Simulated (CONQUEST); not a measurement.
Runs of CONQUEST 1.3 on CuI. The structure is hexagonal, space group P6_3mc (No. 186). Conventional cell: a = 4.310 Å, b = 4.310 Å, c = 7.090 Å, α = 90.00°, β = 90.00°, γ = 120.00°. I (site symmetry 3m) is surrounded by 4 Cu at 2.62 to 2.73 Å. Cu (site symmetry 3m) is surrounded by 4 I at 2.62 to 2.73 Å. Measurements of this composition are mostly on another form, of space group No. 216.

```csv
task,level,potentials or basis,cell,k mesh,smearing,other keys,gap on the mesh (eV),pressure (GPa)
density of states,RPBE,"PseudoDojo NC LDA, DZP, grid cutoff 100 Ha","atoms moved at random, drawn with an rms of 0.15 Å",5 × 3 × 3,fermi-dirac 0.05 eV,-,1.71,-
single point,PBE,"PseudoDojo NC PBE, DZP, grid cutoff 150 Ha",as given,6 × 4 × 4,fermi-dirac 0.05 eV,-,1.43,0.7
single point,PBE,"PseudoDojo NC PBE, SZP, grid cutoff 100 Ha",as given,5 × 3 × 3,fermi-dirac 0.05 eV,-,1.74,(b)
density of states,AM05,"PseudoDojo NC PBEsol, DZ, grid cutoff 200 Ha",as given,4 × 3 × 3,fermi-dirac 0.1 eV,General.NeutralAtom = F,(a),-
```

Alike in all rows: no spin polarisation.

**Question.** Estimate the missing entries.

**Answer.** (a) 1.28; (b) 2.0.

Caveats: spin-orbit coupling is left out, which moves the levels of the heavy elements; the basis of atomic orbitals isn't converged, which shifts pressures, moduli and gaps; the potentials were made for another functional, which shifts forces and pressure (some runs); an odd mesh through Γ misses points on the zone boundary, where band edges often lie (some runs); the box holds several primitive cells, so bands are folded and the points are those of the box's own zone (some runs); the atomic basis is small (some runs); the real-space grid is too coarse here: the forces don't sum to zero and aren't listed, and the energy moves when atoms move against the grid (some runs).

A k mesh can miss the band edges, and the runs leave out spin-orbit coupling on I.

Timing: 4 timed runs behind this needed 18 s to 1.9 min of wall time each, on one thread of Intel Xeon 6975P-C (Granite Rapids) or Intel Xeon Platinum 8259CL (Skylake/Cascade Lake). Launch command of the longest: `Conquest`. The hosts were shared with other jobs, which can slow a run.
